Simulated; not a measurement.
# GaNH3 (doublet): wave-function methods side by side at a displaced geometry (v1), cc-pVDZ

How much of the correlation energy of GaNH3 (doublet) does each wave-function method recover here?

Program: an electronic-structure code, Gaussian basis. Level of theory: cc-pVDZ, core rule «outside noble gas», up to 15 orbitals frozen. These are calculated values, not measurements.

Plan: UHF; CCSD(T) on ROHF; CCSD(T) on UHF; BCCD(T) on ROHF; CISD; CCSDT(Q) on ROHF; CCSDT(Q) on UHF.

23 further runs of the same task are left out: 2 for a known fault of the program, 8 that didn't finish, 13 set aside as unsound or not needed.

## Step 1: What is computed

The geometry is a PBE0/def2-TZVP stationary point (not a proven minimum) with its atoms shifted at random (size 0.040 Å). No spin-orbit coupling is included. The filled d shell of Ga may be among the frozen orbitals whatever the setting's name suggests; the logs give the count.

5 atoms, charge 0, spin multiplicity 2.

Atoms are counted from 1 here; the program's logs count them from 0.

Bond lengths: N1–Ga2 1.836 Å, N1–H3 0.945 Å, N1–H4 0.977 Å, Ga2–H5 1.620 Å. Angles: Ga2–N1–H3 121.8°, Ga2–N1–H4 124.3°, H3–N1–H4 113.9°, N1–Ga2–H5 119.6°.

As a file:

```csv
atom,x (Å),y (Å),z (Å)
N1,0.00191,-0.06524,1.49247
Ga2,0.00107,0.03492,-0.34054
H3,0.04904,-0.89320,1.94606
H4,-0.05374,0.70885,2.08615
H5,-0.09612,-1.32492,-1.21574
```

In the tables R marks a restricted open-shell determinant and U an unrestricted one; energies count from the table's Hartree-Fock row.

## Step 2: UHF

Input file in.yaml:

```yaml
crystal:
  periodic: [false, false, false]
  atoms:
    - {symbol: N, position_ang: [0.001908, -0.065237, 1.492466]}
    - {symbol: Ga, position_ang: [0.001074, 0.034924, -0.340538]}
    - {symbol: H, position_ang: [0.049038, -0.893196, 1.946062]}
    - {symbol: H, position_ang: [-0.053739, 0.708851, 2.086150]}
    - {symbol: H, position_ang: [-0.096123, -1.324919, -1.215739]}
basis:
  gaussian: {orbitals: cc-pVDZ}
magnetization: {spin_polarized: true, initial_magnetization: 1}
hamiltonian: {xc: hf}
output: {orbitals: {seedname: orbitals}}
```

Command:

```console
dft run in.yaml --threads 1 --pin off --events-out ev --progress --plain --max-ram 2393MiB
```

The log of the run:

```text
Functional definition: HF
  name "HF"
  cite "Fock, Z. Phys. 61, 126 (1930) doi:10.1007/BF01340294"
  parent pbe
  exchange = exact_x
  correlation = 0
587 factors; integrals over basis functions are off by at most 1.3e-3 eV
mean field evaluation 1: about -53858.8145 eV, gradient 2.4e1 eV
mean field evaluation 2: about -53858.8206 eV, gradient 2.4e1 eV
mean field evaluation 4: about -53861.8109 eV, gradient 2.1e0 eV
mean field evaluation 8: about -53861.9063 eV, gradient 5.8e-2 eV
mean field -53861.90626920 eV, -1979.3885464819 hartree, gradient 9.3e-6 eV, S^2 0.756880; 0 other end points of the search recorded, 0 dependent functions left out
reference -53861.90626920 eV, -1979.3885464819 hartree; 21, 20 occupied and 35, 36 virtual orbitals, 587 factors
Total energy: -53861.90626920 eV, -1979.3885464819 hartree
```

Run time: 0.6 s. Hardware: 1 thread of Arm Neoverse V2, shared host.

From the report: ⟨S²⟩ of the determinant 0.757 (pure doublet: 0.75).

## Step 3: CCSD(T) on ROHF

in.yaml, as its differences from that of step 2:

```diff
@@ -10,4 +10,4 @@
   gaussian: {orbitals: cc-pVDZ}
-magnetization: {spin_polarized: true, initial_magnetization: 1}
-hamiltonian: {xc: hf}
-output: {orbitals: {seedname: orbitals}}
+magnetization: {spin_polarized: false, initial_magnetization: 1}
+correlation: {method: ccsd_t, electrons: outside_noble_gas}
+output: {forces: true}
```

The command is unchanged.

The log of the run (excerpt; [...] marks lines left out):

```text
Functional definition: HF
  name "HF"
  cite "Fock, Z. Phys. 61, 126 (1930) doi:10.1007/BF01340294"
  parent pbe
[...]
587 factors; integrals over basis functions are off by at most 1.3e-3 eV
[...]
mean field -53861.86332536 eV, -1979.3869683248 hartree, gradient 1.2e-6 eV, S^2 0.750000; 2 other end points of the search recorded, 0 dependent functions left out
determinant -53861.86332536 eV, -1979.3869683248 hartree, with singles and doubles -53868.62767111 eV, -1979.6355534459 hartree
determinant -53858.48901429 eV, -1979.2629646803 hartree, with singles and doubles -53864.98603916 eV, -1979.5017259402 hartree
15 core orbitals not correlated: weight in the atoms' cores, before any rotation towards them, 0.929 or more for the frozen orbitals, at most 0.074 for the correlated occupied ones
reference -53861.86332536 eV, -1979.3869683248 hartree; 6, 5 occupied and 35, 36 virtual orbitals, 587 factors
second order -6.14349045 eV of doubles, -0.01860059 eV of singles
cycle   1  -6.76448575 eV  change   -1.4e-4 eV  update   8.3e-4
[...]
cycle   9  -6.76458233 eV  change   -9.7e-7 eV  update   1.1e-6
perturbative correction -0.17143445 eV, -0.0063000997 hartree
[...]
Total energy: -53868.79934214 eV, -1979.6418622399 hartree
Atom 0 at     0.001908    -0.065237     1.492466 Å, force    -0.100520     1.878199    -3.232392 eV/Å
Atom 1 at     0.001074     0.034924    -0.340538 Å, force    -0.095402     0.099518    -0.496077 eV/Å
Atom 2 at     0.049038    -0.893196     1.946062 Å, force     0.159985    -3.671523     2.231235 eV/Å
Atom 3 at    -0.053739     0.708851     2.086150 Å, force    -0.041073     1.612583     1.314156 eV/Å
Atom 4 at    -0.096123    -1.324919    -1.215739 Å, force     0.077011     0.081223     0.183078 eV/Å
Dipole moment:     0.012786     0.027482     0.274513 e Å
```

It took 4.9 s on 1 thread of Arm Neoverse V2, shared host.

From the report: correlation -6.9360 eV; T1 0.022; largest double amplitude 0.04.

## Step 4: CCSD(T) on UHF

in.yaml, as its differences from that of step 3:

```diff
@@ -10,3 +10,3 @@
   gaussian: {orbitals: cc-pVDZ}
-magnetization: {spin_polarized: false, initial_magnetization: 1}
+magnetization: {spin_polarized: true, initial_magnetization: 1}
 correlation: {method: ccsd_t, electrons: outside_noble_gas}
```

Same command.

The log of the run (excerpt; [...] marks lines left out):

```text
Functional definition: HF
  name "HF"
  cite "Fock, Z. Phys. 61, 126 (1930) doi:10.1007/BF01340294"
  parent pbe
[...]
587 factors; integrals over basis functions are off by at most 1.3e-3 eV
[...]
mean field -53861.90626920 eV, -1979.3885464819 hartree, gradient 1.2e-6 eV, S^2 0.756880; 1 other end points of the search recorded, 0 dependent functions left out
determinant -53861.90626920 eV, -1979.3885464819 hartree, with singles and doubles -53868.63471208 eV, -1979.6358121970 hartree
determinant -53858.65620886 eV, -1979.2691089672 hartree, with singles and doubles -53864.89880562 eV, -1979.4985201667 hartree
15 core orbitals not correlated: weight in the atoms' cores, before any rotation towards them, 0.927 or more for the frozen orbitals, at most 0.077 for the correlated occupied ones
reference -53861.90626920 eV, -1979.3885464819 hartree; 6, 5 occupied and 35, 36 virtual orbitals, 587 factors
second order -6.13427176 eV of doubles, -0.00000000 eV of singles
cycle   1  -6.72847290 eV  change   -3.0e-5 eV  update   7.6e-4
[...]
cycle   9  -6.72854317 eV  change   -1.1e-6 eV  update   1.0e-6
perturbative correction -0.17071826 eV, -0.0062737803 hartree
[...]
Total energy: -53868.80553063 eV, -1979.6420896628 hartree
Atom 0 at     0.001908    -0.065237     1.492466 Å, force    -0.100116     1.876058    -3.232729 eV/Å
Atom 1 at     0.001074     0.034924    -0.340538 Å, force    -0.095709     0.101233    -0.498267 eV/Å
Atom 2 at     0.049038    -0.893196     1.946062 Å, force     0.159641    -3.671064     2.231989 eV/Å
Atom 3 at    -0.053739     0.708851     2.086150 Å, force    -0.041034     1.612563     1.314237 eV/Å
Atom 4 at    -0.096123    -1.324919    -1.215739 Å, force     0.077219     0.081210     0.184770 eV/Å
Dipole moment:     0.012841     0.028431     0.273998 e Å
```

It took 5 s on 1 thread of Arm Neoverse V2, shared host.

From the report: ⟨S²⟩ of the determinant 0.757 (pure doublet: 0.75); correlation -6.8993 eV; T1 0.018; largest double amplitude 0.04.

## Step 5: BCCD(T) on ROHF

in.yaml, as its differences from that of step 4:

```diff
@@ -10,4 +10,3 @@
   gaussian: {orbitals: cc-pVDZ}
-magnetization: {spin_polarized: true, initial_magnetization: 1}
-correlation: {method: ccsd_t, electrons: outside_noble_gas}
-output: {forces: true}
+magnetization: {spin_polarized: false, initial_magnetization: 1}
+correlation: {method: bccd_t, electrons: outside_noble_gas}
```

Launched as before.

The log of the run (excerpt; [...] marks lines left out):

```text
Functional definition: HF
  name "HF"
  cite "Fock, Z. Phys. 61, 126 (1930) doi:10.1007/BF01340294"
  parent pbe
[...]
587 factors; integrals over basis functions are off by at most 1.3e-3 eV
[...]
mean field -53861.86332536 eV, -1979.3869683248 hartree, gradient 1.2e-6 eV, S^2 0.750000; 2 other end points of the search recorded, 0 dependent functions left out
determinant -53861.86332536 eV, -1979.3869683248 hartree, with singles and doubles -53868.62767111 eV, -1979.6355534459 hartree
determinant -53858.48901429 eV, -1979.2629646803 hartree, with singles and doubles -53864.98603916 eV, -1979.5017259402 hartree
15 core orbitals not correlated: weight in the atoms' cores, before any rotation towards them, 0.929 or more for the frozen orbitals, at most 0.074 for the correlated occupied ones
reference -53861.86332536 eV, -1979.3869683248 hartree; 6, 5 occupied and 35, 36 virtual orbitals, 587 factors
second order -6.14349045 eV of doubles, -0.01860059 eV of singles
cycle   1  -6.74959365 eV  change    1.5e-2 eV  update   8.7e-3
[...]
cycle   9  -6.75153207 eV  change   -5.7e-7 eV  update   6.5e-6
perturbative correction -0.18505374 eV, -0.0068005994 hartree
Total energy: -53868.79991117 eV, -1979.6418831514 hartree
```

Run time: 2.6 s. Hardware: 1 thread of Arm Neoverse V2, shared host.

From the report: correlation -6.9366 eV; largest double amplitude 0.04.

## Step 6: CISD

in.yaml, as its differences from that of step 5:

```diff
@@ -11,2 +11,2 @@
 magnetization: {spin_polarized: false, initial_magnetization: 1}
-correlation: {method: bccd_t, electrons: outside_noble_gas}
+correlation: {active_space: {ras: {orbitals: [5, 1, 35], electrons: 11, max_holes: 2, max_particles: 2}, fixed_orbitals: true}}
```

The command is unchanged.

The log of the run:

```text
Functional definition: HF
  name "HF"
  cite "Fock, Z. Phys. 61, 126 (1930) doi:10.1007/BF01340294"
  parent pbe
  exchange = exact_x
  correlation = 0
587 factors; integrals over basis functions are off by at most 1.3e-3 eV
mean field evaluation 1: about -53858.8401 eV, gradient 3.3e1 eV
mean field evaluation 2: about -53858.8461 eV, gradient 3.3e1 eV
mean field evaluation 4: about -53861.7996 eV, gradient 2.3e0 eV
mean field evaluation 8: about -53861.8633 eV, gradient 1.7e-4 eV
mean field -53861.86332536 eV, -1979.3869683248 hartree, gradient 1.2e-6 eV, S^2 0.750000; 1 other end points of the search recorded, 0 dependent functions left out
reference -53861.86332536 eV, -1979.3869683248 hartree; 21, 20 occupied and 35, 36 virtual orbitals, 587 factors
state -53868.01974530 eV, -1979.6132125845 hartree
Total energy: -53868.01974530 eV, -1979.6132125845 hartree
```

Run time: 2.3 s. Hardware: 1 thread of Arm Neoverse V2, shared host.

From the report: 80,541 determinants.

## Step 7: CCSDT(Q) on ROHF

in.yaml, as its differences from that of step 6:

```diff
@@ -11,2 +11,2 @@
 magnetization: {spin_polarized: false, initial_magnetization: 1}
-correlation: {active_space: {ras: {orbitals: [5, 1, 35], electrons: 11, max_holes: 2, max_particles: 2}, fixed_orbitals: true}}
+correlation: {method: ccsdt_q, electrons: outside_noble_gas}
```

Same command.

The log of the run (excerpt; [...] marks lines left out):

```text
Functional definition: HF
  name "HF"
  cite "Fock, Z. Phys. 61, 126 (1930) doi:10.1007/BF01340294"
  parent pbe
[...]
1108 factors; integrals over basis functions are off by at most 1.8e-7 eV
[...]
mean field -53861.86354442 eV, -1979.3869763750 hartree, gradient 1.1e-6 eV, S^2 0.750000; 2 other end points of the search recorded, 0 dependent functions left out
determinant -53861.86354442 eV, -1979.3869763750 hartree, with singles and doubles -53868.62788814 eV, -1979.6355614216 hartree
determinant -53858.48922678 eV, -1979.2629724888 hartree, with singles and doubles -53864.98625389 eV, -1979.5017338314 hartree
15 core orbitals not correlated: weight in the atoms' cores, before any rotation towards them, 0.929 or more for the frozen orbitals, at most 0.074 for the correlated occupied ones
reference -53861.86354442 eV, -1979.3869763750 hartree; 6, 5 occupied and 35, 36 virtual orbitals, 1108 factors
second order -6.14351701 eV of doubles, -0.01860065 eV of singles
cycle   1  -6.50292768 eV  change   -3.4e-1 eV  update   7.9e-2
[...]
cycle  18  -6.95451026 eV  change    7.6e-7 eV  update   4.2e-7
perturbative correction -0.01503384 eV, -0.0005524836 hartree
Total energy: -53868.83308853 eV, -1979.6431023968 hartree
```

It took 53 s on 1 thread of Arm Neoverse V2, shared host; peak memory 0.58 GiB.

From the report: correlation -6.9695 eV; T1 0.023; largest double amplitude 0.05.

## Step 8: CCSDT(Q) on UHF

in.yaml, as its differences from that of step 7:

```diff
@@ -10,3 +10,3 @@
   gaussian: {orbitals: cc-pVDZ}
-magnetization: {spin_polarized: false, initial_magnetization: 1}
+magnetization: {spin_polarized: true, initial_magnetization: 1}
 correlation: {method: ccsdt_q, electrons: outside_noble_gas}
```

The command is unchanged.

The log of the run (excerpt; [...] marks lines left out):

```text
Functional definition: HF
  name "HF"
  cite "Fock, Z. Phys. 61, 126 (1930) doi:10.1007/BF01340294"
  parent pbe
[...]
1108 factors; integrals over basis functions are off by at most 1.8e-7 eV
[...]
mean field -53861.90648852 eV, -1979.3885545418 hartree, gradient 1.2e-6 eV, S^2 0.756880; 1 other end points of the search recorded, 0 dependent functions left out
determinant -53861.90648852 eV, -1979.3885545418 hartree, with singles and doubles -53868.63492923 eV, -1979.6358201771 hartree
determinant -53858.65642326 eV, -1979.2691168462 hartree, with singles and doubles -53864.89901616 eV, -1979.4985279040 hartree
15 core orbitals not correlated: weight in the atoms' cores, before any rotation towards them, 0.927 or more for the frozen orbitals, at most 0.077 for the correlated occupied ones
reference -53861.90648852 eV, -1979.3885545418 hartree; 6, 5 occupied and 35, 36 virtual orbitals, 1108 factors
second order -6.13429785 eV of doubles, -0.00000000 eV of singles
cycle   1  -6.47040235 eV  change   -3.4e-1 eV  update   7.9e-2
[...]
cycle  18  -6.91753065 eV  change    7.3e-7 eV  update   3.9e-7
perturbative correction -0.01665383 eV, -0.0006120170 hartree
Total energy: -53868.84067300 eV, -1979.6433811212 hartree
```

Wall time 47 s (1 thread of Arm Neoverse V2, shared host); peak memory 0.49 GiB.

From the report: ⟨S²⟩ of the determinant 0.757 (pure doublet: 0.75); correlation -6.9342 eV; T1 0.020; largest double amplitude 0.05.

## Step 9: The ladder

The yardstick is UCCSDT(Q), where the cluster series has nearly closed. Rows without a time come out of other runs: HF, MP2 and CCSD of CCSD(T), CCSDT of CCSDT(Q). The times of RCCSD(T), UCCSD(T) include forces.

Differences are taken before rounding.

```csv
method,energy from the lowest RHF (kJ/mol),from UCCSDT(Q) (kJ/mol),time
RHF,0.0,+673.2,
UHF,-4.1,+669.1,
RMP2,-594.6,+78.7,
UMP2,-596.0,+77.2,
RCCSD,-652.7,+20.5,
UCCSD,-653.3,+19.9,
RCCSD(T),-669.2,+4.0,4.9 s
UCCSD(T),-669.8,+3.4,5 s
BCCD(T),-669.3,+3.9,2.6 s
RCCSDT,-671.0,+2.2,
UCCSDT,-671.6,+1.6,
RCCSDT(Q),-672.5,+0.7,53 s
UCCSDT(Q),-673.2,0,47 s
```

Among the levels timed on like hardware and quicker than the yardstick, those that no quicker one beats, quickest first: BCCD(T) (2.6 s, +3.9 kJ/mol); UCCSD(T) (5 s, +3.4 kJ/mol).

Not comparable, so not listed: CISD (they don't share determinant, frozen orbitals or solution with the rows shown, or repeat one).

## Step 10: Results

| quantity | value |
| --- | --- |
| UCCSDT(Q) below the RHF energy | -6.9773 eV |
| RMP2 from UCCSDT(Q) | +78.7 kJ/mol |
| UMP2 from UCCSDT(Q) | +77.2 kJ/mol |
| RCCSD from UCCSDT(Q) | +20.5 kJ/mol |
| RCCSD(T) from UCCSDT(Q) | +4.0 kJ/mol |
| UCCSD(T) from UCCSDT(Q) | +3.4 kJ/mol |
| RCCSDT(Q) from UCCSDT(Q) | +0.7 kJ/mol |
| levels within 1 kcal/mol (43 meV) | RCCSD(T), UCCSD(T), BCCD(T), RCCSDT, UCCSDT, RCCSDT(Q) |
| T1 diagnostic | 0.022 |

RCCSD(T) misses by +4.0 kJ/mol, 0.6 % of the correlation energy. These misses are within one basis, not against nature; the frozen cores of restricted and unrestricted runs differ, which can shift their rows.

For cost: UCCSD(T) gets within 3.4 kJ/mol in 5 s, where UCCSDT(Q) took 47 s; the quickest level in the cost chart, BCCD(T), takes 2.6 s and misses by 3.9 kJ/mol.
